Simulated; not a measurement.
# SiC (Moissanite): a point defect seen from the nuclei (V on a C site), part 3 of 4

How do the nuclei near a point defect see it? The defect is V on a C site in SiC (Moissanite) (cell charge +1), first unrelaxed. The cell is a supercell built from a structure deposited in the COD. Planned: a single point, then a relaxation, then a check of magnetization with ecutrho_ratio, then r2SCAN.

DFT, PBE, plane-wave PAW, default files, scalar-relativistic, as far as a step names no other. Earlier steps stand in the parts before.

### Step 4. Settings changed: magnetization = spin_polarized: true, basis.ecutrho_ratio = 9

input.yaml reads:

```yaml
crystal:
  lattice:
    - [6.152, 0.0, 0.0]
    - [-3.076, 5.327788284, 0.0]
    - [0.0, 0.0, 10.096]
  atoms:
    - { symbol: Si, position: [0.1666666666, 0.3333333334, 0.0], spin: -2.0 }
    - { symbol: Si, position: [0.1666666666, 0.3333333334, 0.5], spin: -1.0 }
    - { symbol: Si, position: [0.1666666666, 0.8333333334, 0.0], spin: -2.0 }
    - { symbol: Si, position: [0.1666666666, 0.8333333334, 0.5], spin: -1.0 }
    - { symbol: Si, position: [0.6666666666, 0.3333333334, 0.0], spin: -0.5 }
    - { symbol: Si, position: [0.6666666666, 0.3333333334, 0.5], spin: 2.0 }
    - { symbol: Si, position: [0.6666666666, 0.8333333334, 0.0], spin: -1.0 }
    - { symbol: Si, position: [0.6666666666, 0.8333333334, 0.5], spin: 0.5 }
    - { symbol: Si, position: [0.3333333334, 0.1666666666, 0.25], spin: 1.0 }
    - { symbol: Si, position: [0.3333333334, 0.1666666666, 0.75], spin: 1.0 }
    - { symbol: Si, position: [0.3333333334, 0.6666666666, 0.25], spin: 4.0 }
    - { symbol: Si, position: [0.3333333334, 0.6666666666, 0.75], spin: -2.0 }
    - { symbol: Si, position: [0.8333333334, 0.1666666666, 0.25], spin: -2.0 }
    - { symbol: Si, position: [0.8333333334, 0.1666666666, 0.75], spin: -1.0 }
    - { symbol: Si, position: [0.8333333334, 0.6666666666, 0.25], spin: 0.5 }
    - { symbol: Si, position: [0.8333333334, 0.6666666666, 0.75], spin: -2.0 }
    - { symbol: V, position: [0.1666666666, 0.3333333334, 0.1925], spin: -0.5 }
    - { symbol: C, position: [0.1666666666, 0.3333333334, 0.6925], spin: 4.0 }
    - { symbol: C, position: [0.1666666666, 0.8333333334, 0.1925], spin: -1.0 }
    - { symbol: C, position: [0.1666666666, 0.8333333334, 0.6925], spin: 0.5 }
    - { symbol: C, position: [0.6666666666, 0.3333333334, 0.1925], spin: 4.0 }
    - { symbol: C, position: [0.6666666666, 0.3333333334, 0.6925], spin: 4.0 }
    - { symbol: C, position: [0.6666666666, 0.8333333334, 0.1925], spin: -1.0 }
    - { symbol: C, position: [0.6666666666, 0.8333333334, 0.6925], spin: 4.0 }
    - { symbol: C, position: [0.3333333334, 0.1666666666, 0.4425], spin: -4.0 }
    - { symbol: C, position: [0.3333333334, 0.1666666666, 0.9425], spin: -4.0 }
    - { symbol: C, position: [0.3333333334, 0.6666666666, 0.4425], spin: 2.0 }
    - { symbol: C, position: [0.3333333334, 0.6666666666, 0.9425], spin: 0.5 }
    - { symbol: C, position: [0.8333333334, 0.1666666666, 0.4425], spin: -1.0 }
    - { symbol: C, position: [0.8333333334, 0.1666666666, 0.9425], spin: 2.0 }
    - { symbol: C, position: [0.8333333334, 0.6666666666, 0.4425], spin: 4.0 }
    - { symbol: C, position: [0.8333333334, 0.6666666666, 0.9425], spin: 4.0 }
total_charge: 1
kpoints:
  mp_grid: { grid: [4, 4, 2] }
scf:
  occupations: { method: fermi_dirac, width: 0.01 }
hamiltonian:
  xc: pbe
  pseudopotentials: { kind: paw }
output:
  forces: true
  stress: true
  populations: true
  efg: { quadrupole_moments_barn: { V: -0.052 }, contact_densities: true }
magnetization:
  spin_polarized: true
basis:
  ecutrho_ratio: 9
```

On the command line:

```console
$ dft run input.yaml --threads 1 --pin off --max-ram 3072MiB --backend cpu --events-out ev --progress --plain --runs-dir out
```

Standard output:

```text
Warning: where an SCF of this run starts from atoms to list the orders of its open shells, Si (site 10, from 0) starts with 2.00 μB on its 3p shell, in the place of the 4.00 μB that the deck gives it: its open shells can hold no more by Hund's first rule. To start from spheres of the given moment, type scf.initial_density.shell_occupations: []
Warning: where an SCF of this run starts from atoms to list the orders of its open shells, C (sites 17, 20, 21, 23, 30, 31, from 0) starts with 2.00 μB on its 2p shell, in the place of the 4.00 μB that the deck gives it: its open shells can hold no more by Hund's first rule. To start from spheres of the given moment, type scf.initial_density.shell_occupations: []
Warning: where an SCF of this run starts from atoms to list the orders of its open shells, C (sites 24, 25, from 0) starts with -2.00 μB on its 2p shell, in the place of the -4.00 μB that the deck gives it: its open shells can hold no more by Hund's first rule. To start from spheres of the given moment, type scf.initial_density.shell_occupations: []
Warning: RAYON_NUM_THREADS=1 ignored (pool sized by the plan → 1); use --threads N
Engine: dft, x86_64-unknown-linux-gnu
Pseudopotentials: kind: paw
Pseudopotential: Si, paw, valence charge 4, recommended cutoff 420 eV (normal), Si.paw
Pseudopotential: V, paw, valence charge 13, recommended cutoff 420 eV (normal), V.paw
Pseudopotential: C, paw, valence charge 4, recommended cutoff 420 eV (normal), C.paw
Functional definition: PBE
  parameter kappa = 0.804
  parameter beta = 0.06672455060314922
  exchange = pbe_x(kappa = kappa, mu = beta*pi^2/3)
  correlation = pbe_c(beta = beta)
Crystal: 32 atoms, lattice volume = 330.912 Å³
Basis set: ecut = 420 eV, 6459 PW (Γ), exchange–correlation on 128×128×216 points (8 copies of the dense FFT grid, shifted against one another)
Bands: 132, of which v1, the nominal top of the filled ones, is band 68 counted from 1 (67 counted from 0)
Symmetry: 1 space group operations
Space group: P1 (ITA 1), of the structure as read, at distance tolerance 6.9e-5 Å
Magnetic group: BNS 1.1 (UNI 1), of the structure as read, at distance tolerance 6.9e-5 Å
k-points: 20 of 32 (time reversal used)
Non-local potential: Si, projectors of the file, l = 0: 2, l = 1: 2, l = 2: 2
Non-local potential: V, projectors of the file, l = 0: 3, l = 1: 2, l = 2: 3, l = 3: 1
Non-local potential: C, projectors of the file, l = 0: 2, l = 1: 2, l = 2: 1
PAW form: soft (Blöchl's): semilocal exchange-correlation on the pseudo side does not see the compensation charge
PAW one-centre angular grid: Si, 110 points (default); XC on 64 Gauss nodes
PAW one-centre angular grid: V, 590 points (default); XC on 64 Gauss nodes
PAW one-centre angular grid: C, 110 points (default); XC on 64 Gauss nodes
Initial density: superposition of atomic densities (chi_scale 0.1, normalization cell, long waves kept (reshape's long-wave potential 0.38 eV rms))
Starting moments: Σ|m| = 64 μB on 32 of 32 sites
Initial wavefunctions: pseudopotential atomic-orbital guess
Functional: x = pbe(κ = 0.804, μ = 0.2195149727645171), c = pbe(β = 0.06672455060314922)
SCF iter   1: F=—  HF=-16736.559750 eV  |F-HF|=—  |Δ(HF+E_count)|=         —  Δρ=1.03e-1 (↑7.11e-2 ↓1.03e-1)  dr2=9.85e1  dr2_m=1.41e1  M=-3.031 μB ∫|m|=4.421 μB  β_m=0.30  ethr=3.10e-3  ⟨swp⟩=5.0  Hψ=21837  notcnv=0  defer=1294
Mixer restart at iter 1: flushing history
preconditioner: auto → Kerker (q_TF=auto, 2.352 Å⁻¹)  [metal: Δε(μ)=0.015 eV  Ē_g=13.473 eV  σ=0.010 eV  W_gap=0.35  n_scr=66 (ndim 8)  ℏωp=23.1 eV  f_vac=0.000  D(μ)=6.19/eV (n_scr^D=34)]
spin=Collinear: Kerker preconditioning applied to the charge; magnetization (m = ρ↑ − ρ↓) channel mixes plain (no charge-response kernel on spin).
SCF iter   2: F=—  HF=-16786.286906 eV  |F-HF|=—  |Δ(HF+E_count)|=    4.97e1  Δρ=7.18e-2 (↑5.11e-2 ↓7.18e-2)  dr2=5.00e1  dr2_m=6.81e0  M=-2.883 μB ∫|m|=4.126 μB  β_m=0.62  ethr=3.10e-3  ⟨swp⟩=3.0  Hψ=9287  notcnv=0  defer=2240
SCF iter   3: F=—  HF=-16849.421255 eV  |F-HF|=—  |Δ(HF+E_count)|=         —  Δρ=2.90e-2 (↑1.32e-2 ↓2.90e-2)  dr2=6.39e0  dr2_m=6.15e-1  M=-3.968 μB ∫|m|=4.132 μB  β_m=0.62  ethr=3.10e-3  ⟨swp⟩=3.0  Hψ=8852  notcnv=0  defer=2240
Mixer restart at iter 3: flushing history
SCF iter   4: F=—  HF=-16849.412420 eV  |F-HF|=—  |Δ(HF+E_count)|=   8.83e-3  Δρ=1.78e-2 (↑9.70e-3 ↓1.78e-2)  dr2=1.53e0  dr2_m=2.58e-1  M=-2.703 μB ∫|m|=2.872 μB  β_m=0.58  ethr=3.10e-3  ⟨swp⟩=2.6  Hψ=9177  notcnv=0  defer=2266
SCF iter   5: F=—  HF=-16849.587062 eV  |F-HF|=—  |Δ(HF+E_count)|=   1.75e-1  Δρ=6.97e-3 (↑6.38e-3 ↓6.97e-3)  dr2=5.02e-1  dr2_m=4.78e-2  M=-2.698 μB ∫|m|=2.824 μB  β_m=0.79  ethr=1.12e-3  ⟨swp⟩=2.0  Hψ=8922  notcnv=0  defer=2257
SCF iter   6: F=—  HF=-16849.756873 eV  |F-HF|=—  |Δ(HF+E_count)|=   1.70e-1  Δρ=1.97e-3 (↑1.97e-3 ↓1.63e-3)  dr2=5.42e-2  dr2_m=9.42e-4  M=-2.501 μB ∫|m|=2.576 μB  β_m=0.79  ethr=3.69e-4  ⟨swp⟩=3.0  Hψ=7952  notcnv=0  defer=2257
SCF iter   7: F=—  HF=-16849.760323 eV  |F-HF|=—  |Δ(HF+E_count)|=   3.45e-3  Δρ=7.63e-4 (↑6.67e-4 ↓7.63e-4)  dr2=9.62e-3  dr2_m=2.56e-4  M=-2.502 μB ∫|m|=2.574 μB  β_m=0.89  ethr=3.98e-5  ⟨swp⟩=2.6  Hψ=8362  notcnv=0  defer=2257
SCF iter   8: F=—  HF=-16849.762894 eV  |F-HF|=—  |Δ(HF+E_count)|=   2.57e-3  Δρ=4.72e-4 (↑2.54e-4 ↓4.72e-4)  dr2=4.49e-3  dr2_m=6.64e-5  M=-2.501 μB ∫|m|=2.570 μB  β_m=0.95  ethr=7.07e-6  ⟨swp⟩=3.1  Hψ=8795  notcnv=0  defer=2245
[... 2 lines left out ...]
SCF iter  11: F=—  HF=-16849.762740 eV  |F-HF|=—  |Δ(HF+E_count)|=   4.86e-6  Δρ=2.44e-5 (↑2.13e-5 ↓2.44e-5)  dr2=1.21e-5  dr2_m=1.05e-7  M=-2.501 μB ∫|m|=2.568 μB  β_m=0.99  ethr=6.73e-8  ⟨swp⟩=2.1  Hψ=7025  notcnv=0  defer=2244
SCF iter  12: F=—  HF=-16849.762742 eV  |F-HF|=—  |Δ(HF+E_count)|=   1.92e-6  Δρ=7.52e-6 (↑7.52e-6 ↓5.30e-6)  dr2=1.01e-6  dr2_m=2.50e-8  M=-2.500 μB ∫|m|=2.568 μB  β_m=1.00  ethr=8.91e-9  ⟨swp⟩=2.0  Hψ=7958  notcnv=0  defer=2244
SCF iter  13: F=—  HF=-16849.762742 eV  |F-HF|=—  |Δ(HF+E_count)|=   6.35e-8  Δρ=3.39e-6 (↑2.93e-6 ↓3.39e-6)  dr2=2.40e-7  dr2_m=1.11e-9  M=-2.500 μB ∫|m|=2.568 μB  β_m=0.98  ethr=7.41e-10  ⟨swp⟩=2.0  Hψ=7968  notcnv=0  defer=2244
SCF iter  14: F=—  HF=-16849.762742 eV  |F-HF|=—  |Δ(HF+E_count)|=   5.78e-9  Δρ=1.08e-6 (↑1.08e-6 ↓8.87e-7)  dr2=4.96e-8  dr2_m=1.83e-10  M=-2.500 μB ∫|m|=2.568 μB  β_m=0.99  ethr=1.76e-10  ⟨swp⟩=2.0  Hψ=7956  notcnv=0  defer=2244
SCF iter  15: F=-16849.762742 eV  HF=-16849.762742 eV  |F-HF|=1.11e-8  |Δ(HF+E_count)|=  4.00e-11  Δρ=6.59e-7 (↑6.44e-7 ↓6.59e-7)  dr2=1.25e-8  dr2_m=1.19e-10  M=-2.500 μB ∫|m|=2.568 μB  ethr=3.65e-11  ⟨swp⟩=13.8  Hψ=39121  notcnv=0
SCF 1 converged in 15 iterations: F = -16849.762742 eV  dr2 = 1.25e-8
[... 1 line left out ...]
Starting moments: Σ|m| = 64 μB on 32 of 32 sites; this step starts from the density that it was given
[... 4 lines left out ...]
spin=Collinear: Kerker preconditioning applied to the charge; magnetization (m = ρ↑ − ρ↓) channel mixes plain (no charge-response kernel on spin).
[... 3 lines left out ...]
SCF 2 converged in 4 iterations: F = -16849.762742 eV  dr2 = 8.05e-8
WARN: the run takes no state from an SCF towards Hund's moment on open shells that bore less, with the run's symmetry operations kept: the memory left no room for the minimisation of its SCF, so that no field was tried
SCF converged after 15 iterations
Magnetization: -2.5005 μB (66.7498 up, 69.2502 down)
Absolute magnetization: 2.5703 μB (∫|ρ↑−ρ↓|, with the PAW one-centre terms)
Spin contamination: 0.0296 ħ² per cell (⟨S²⟩ above its minimum at these occupations)
Per-site moments (μB) at R_I (Å): [(-0.056766492065454435, 0.7707161305009967), (-0.0012527503724024777, 0.7707161305009967), (-8.156064894228535e-6, 0.7707161305009965), (-0.003916431936973687, 0.7707161305009965), (-8.154476830779253e-6, 0.7707161305009967), (-0.003916448514599225, 0.7707161305009967), (-8.159219493026084e-6, 0.7707161305009965), (-0.003916436249058284, 0.7707161305009965), (-0.02178189329774528, 0.7707161305009965), (-0.006059653363410189, 0.7707161305009965), (-0.021781846196795993, 0.7707161305009967), (-0.006059643206844271, 0.7707161305009967), (-0.021781965434739856, 0.7707161305009965), (-0.006059642881397689, 0.7707161305009965), (-0.00031932012234554515, 0.7707161305009967), (-0.0007261386608350038, 0.7707161305009967), (-0.975159997792433, 0.7707161305009967), (0.0001736648577244123, 0.7707161305009967), (-0.009484989532671372, 0.7707161305009965), (-0.015530828202107388, 0.7707161305009965), (-0.009485110477295047, 0.7707161305009967), (-0.015530858483640622, 0.7707161305009967), (-0.00948499967689508, 0.7707161305009965), (-0.01553087274501359, 0.7707161305009965), (-0.04363456424668463, 0.7707161305009965), (-0.04900830723238244, 0.7707161305009965), (-0.04363466204832952, 0.7707161305009967), (-0.049008336920115254, 0.7707161305009967), (-0.043634611669477144, 0.7707161305009965), (-0.04900834741544871, 0.7707161305009965), (-0.004041924305297285, 0.7707161305009967), (-0.0011591194199979736, 0.7707161305009967)]
Free energy (F): -16849.762742 eV
Harris-Foulkes:  -16849.762742 eV  (|F-HF|=1.11e-8)
Internal energy: -16849.760291 eV  (E = F + TS)
E sigma→0 (E₀):  -16849.761516 eV
Entropy (-TS):   -0.002451 eV (-0.077 meV/atom)
Fermi energy:    10.288684 eV
--- Per-component energies (eV) ---
[... 15 lines left out ...]
--- Forces (eV/Å), atoms counted from 1 ---
  atom   1  Si    -0.00000001    -0.00000038    -9.80417369
  atom   2  Si     0.00000016    -0.00000040     1.16962580
  atom   3  Si    -0.17160696    -0.09907762     0.56851182
  atom   4  Si    -0.27016538    -0.15598027     0.64957019
  atom   5  Si    -0.00000011     0.19815474     0.56851154
  atom   6  Si    -0.00000013     0.31195998     0.64956999
[... 26 lines left out ...]
  max |Σ_I F_I| component: 7.99e-6 eV/Å
--- Stress (GPa, compression-positive) ---
       24.001055      -0.000000       0.000001
       -0.000000      24.001053      -0.000001
        0.000001      -0.000000      16.086573
  P = ⅓ Tr σ = 21.3629 GPa (213.629 kbar)
--- PAW observables at the nuclei: V_zz in 10²¹ V/m², potentials from the cell's mean, atoms counted from 1 ---
  atom   1  Si V_zz =    -0.068302   η = 0.0000   by run symmetry: allowed
            electrostatic potential = -1363.548243 V   contact ρ = 12811.096235 e/Å³   contact ρ_s (e/Å³): all electrons -0.358513, valence -0.366289
  atom   2  Si V_zz =    +1.386110   η = 0.0000   by run symmetry: allowed
            electrostatic potential = -1362.623013 V   contact ρ = 12806.948476 e/Å³   contact ρ_s (e/Å³): all electrons +0.013983, valence +0.013196
  atom   3  Si V_zz =    +1.943808   η = 0.1679   by run symmetry: allowed
            electrostatic potential = -1362.648559 V   contact ρ = 12807.105149 e/Å³   contact ρ_s (e/Å³): all electrons +0.039513, valence +0.039019
  atom   4  Si V_zz =    +1.563104   η = 0.3915   by run symmetry: allowed
            electrostatic potential = -1362.636482 V   contact ρ = 12807.026676 e/Å³   contact ρ_s (e/Å³): all electrons -0.047340, valence -0.048091
  atom   5  Si V_zz =    +1.943807   η = 0.1679   by run symmetry: allowed
            electrostatic potential = -1362.648559 V   contact ρ = 12807.105149 e/Å³   contact ρ_s (e/Å³): all electrons +0.039513, valence +0.039019
  atom   6  Si V_zz =    +1.563104   η = 0.3915   by run symmetry: allowed
            electrostatic potential = -1362.636482 V   contact ρ = 12807.026675 e/Å³   contact ρ_s (e/Å³): all electrons -0.047340, valence -0.048091
  atom   7  Si V_zz =    +1.943807   η = 0.1679   by run symmetry: allowed
            electrostatic potential = -1362.648559 V   contact ρ = 12807.105150 e/Å³   contact ρ_s (e/Å³): all electrons +0.039513, valence +0.039019
  atom   8  Si V_zz =    +1.563104   η = 0.3915   by run symmetry: allowed
            electrostatic potential = -1362.636482 V   contact ρ = 12807.026676 e/Å³   contact ρ_s (e/Å³): all electrons -0.047340, valence -0.048091
  atom   9  Si V_zz =    +1.344364   η = 0.0138   by run symmetry: allowed
            electrostatic potential = -1363.573138 V   contact ρ = 12812.916046 e/Å³   contact ρ_s (e/Å³): all electrons +0.318044, valence +0.307686
  atom  10  Si V_zz =    +2.527968   η = 0.0651   by run symmetry: allowed
            electrostatic potential = -1362.692865 V   contact ρ = 12807.165685 e/Å³   contact ρ_s (e/Å³): all electrons -0.079837, valence -0.080852
  atom  11  Si V_zz =    +1.344366   η = 0.0138   by run symmetry: allowed
            electrostatic potential = -1363.573139 V   contact ρ = 12812.916045 e/Å³   contact ρ_s (e/Å³): all electrons +0.318045, valence +0.307688
  atom  12  Si V_zz =    +2.527968   η = 0.0651   by run symmetry: allowed
            electrostatic potential = -1362.692864 V   contact ρ = 12807.165684 e/Å³   contact ρ_s (e/Å³): all electrons -0.079836, valence -0.080852
  atom  13  Si V_zz =    +1.344362   η = 0.0138   by run symmetry: allowed
            electrostatic potential = -1363.573137 V   contact ρ = 12812.916046 e/Å³   contact ρ_s (e/Å³): all electrons +0.318043, valence +0.307685
  atom  14  Si V_zz =    +2.527968   η = 0.0651   by run symmetry: allowed
            electrostatic potential = -1362.692865 V   contact ρ = 12807.165685 e/Å³   contact ρ_s (e/Å³): all electrons -0.079836, valence -0.080852
  atom  15  Si V_zz =    +1.079448   η = 0.0000   by run symmetry: allowed
            electrostatic potential = -1362.564116 V   contact ρ = 12807.319237 e/Å³   contact ρ_s (e/Å³): all electrons +0.010019, valence +0.009986
  atom  16  Si V_zz =    +1.712240   η = 0.0000   by run symmetry: allowed
            electrostatic potential = -1362.775914 V   contact ρ = 12806.940726 e/Å³   contact ρ_s (e/Å³): all electrons +0.010733, valence +0.010326
  atom  17  V  V_zz =    +0.612726   η = 0.0000   by run symmetry: allowed   C_q = -0.7704 MHz
            electrostatic potential = -2694.540693 V   contact ρ = 66020.872750 e/Å³   contact ρ_s (e/Å³): all electrons -1.617579, valence -3.532918
  atom  18  C  V_zz =    +0.278198   η = 0.0000   by run symmetry: allowed
            electrostatic potential = -419.332814 V   contact ρ = 866.881212 e/Å³   contact ρ_s (e/Å³): all electrons +0.010951, valence +0.010715
  atom  19  C  V_zz =    +2.079359   η = 0.1000   by run symmetry: allowed
            electrostatic potential = -418.764793 V   contact ρ = 867.861830 e/Å³   contact ρ_s (e/Å³): all electrons -0.033972, valence -0.042469
  atom  20  C  V_zz =    +0.556912   η = 0.2108   by run symmetry: allowed
            electrostatic potential = -419.219997 V   contact ρ = 866.990924 e/Å³   contact ρ_s (e/Å³): all electrons -0.042879, valence -0.056356
  atom  21  C  V_zz =    +2.079360   η = 0.1000   by run symmetry: allowed
            electrostatic potential = -418.764787 V   contact ρ = 867.861829 e/Å³   contact ρ_s (e/Å³): all electrons -0.033973, valence -0.042470
  atom  22  C  V_zz =    +0.556912   η = 0.2108   by run symmetry: allowed
            electrostatic potential = -419.219996 V   contact ρ = 866.990924 e/Å³   contact ρ_s (e/Å³): all electrons -0.042879, valence -0.056357
  atom  23  C  V_zz =    +2.079359   η = 0.1000   by run symmetry: allowed
            electrostatic potential = -418.764788 V   contact ρ = 867.861829 e/Å³   contact ρ_s (e/Å³): all electrons -0.033972, valence -0.042469
  atom  24  C  V_zz =    +0.556912   η = 0.2108   by run symmetry: allowed
            electrostatic potential = -419.219998 V   contact ρ = 866.990924 e/Å³   contact ρ_s (e/Å³): all electrons -0.042880, valence -0.056357
  atom  25  C  V_zz =    +1.272235   η = 0.1585   by run symmetry: allowed
            electrostatic potential = -418.983951 V   contact ρ = 867.288413 e/Å³   contact ρ_s (e/Å³): all electrons -0.170605, valence -0.207306
  atom  26  C  V_zz =    +1.253703   η = 0.1574   by run symmetry: allowed
            electrostatic potential = -418.988485 V   contact ρ = 867.325687 e/Å³   contact ρ_s (e/Å³): all electrons -0.154043, valence -0.196803
  atom  27  C  V_zz =    +1.272235   η = 0.1585   by run symmetry: allowed
            electrostatic potential = -418.983951 V   contact ρ = 867.288413 e/Å³   contact ρ_s (e/Å³): all electrons -0.170606, valence -0.207307
  atom  28  C  V_zz =    +1.253704   η = 0.1574   by run symmetry: allowed
            electrostatic potential = -418.988485 V   contact ρ = 867.325687 e/Å³   contact ρ_s (e/Å³): all electrons -0.154043, valence -0.196804
  atom  29  C  V_zz =    +1.272235   η = 0.1585   by run symmetry: allowed
            electrostatic potential = -418.983949 V   contact ρ = 867.288413 e/Å³   contact ρ_s (e/Å³): all electrons -0.170605, valence -0.207306
  atom  30  C  V_zz =    +1.253703   η = 0.1574   by run symmetry: allowed
            electrostatic potential = -418.988484 V   contact ρ = 867.325687 e/Å³   contact ρ_s (e/Å³): all electrons -0.154043, valence -0.196804
  atom  31  C  V_zz =    +0.357328   η = 0.0000   by run symmetry: allowed
            electrostatic potential = -419.237677 V   contact ρ = 866.914664 e/Å³   contact ρ_s (e/Å³): all electrons -0.006256, valence -0.009912
  atom  32  C  V_zz =    +0.270893   η = 0.0000   by run symmetry: allowed
            electrostatic potential = -419.233595 V   contact ρ = 866.900457 e/Å³   contact ρ_s (e/Å³): all electrons -0.000282, valence -0.001354
--- Band table (eV; the first three rows and the last of 40) ---
[... 4 lines left out ...]
--- Löwdin populations: 32 sites ---
  site symbol       q [e]    m [muB]
[... 32 lines left out ...]
  spilling = 0.009967 (of n_electrons = 136.000000)
```

Run time: 4.5 min. Hardware: 1 thread of Intel Xeon Platinum 8488C (Sapphire Rapids), shared host; peak memory 2 GiB.

At the end: no gap over 0.1 eV on the mesh, largest force 12.453 eV/Å, pressure 21.4 GPa, net moment -2.50 μB.

Beside the values of step 2 (V_zz in 10²¹ V/m²; 9 of 16 rows, with the four largest changes of size):

| site | atoms | V_zz, PBE | V_zz, new settings | η, PBE | η, new settings |
| --- | --- | --- | --- | --- | --- |
| V | 17 | 1.15 | 0.61 | 0.00 | 0.00 |
| Si9 | 9, 11, 13 | -2.29 | 1.34 | 0.91 | 0.01 |
| Si1 | 1 | -4.17 | -0.068 | 0.00 | 0.00 |
| C19 | 19, 21, 23 | 1.95 | 2.08 | 0.18 | 0.10 |
| C25 | 25, 27, 29 | 1.34 | 1.27 | 0.15 | 0.16 |
| C26 | 26, 28, 30 | 1.20 | 1.25 | 0.16 | 0.16 |
| Si2 | 2 | 1.38 | 1.39 | 0.00 | 0.00 |
| Si15 | 15 | 1.01 | 1.08 | 0.00 | 0.00 |
| Si3 | 3, 5, 7 | 2.01 | 1.94 | 0.13 | 0.17 |

The sizes of the gradients above 0.15 moved by 6 % in the median, 98 % at the site that moves most (small gradients counted from 0.15; Si1, -4.17 to -0.068), with a change of sign at Si9. The free energy moved by -3.9 meV/atom.

[end of part 3 of 4]
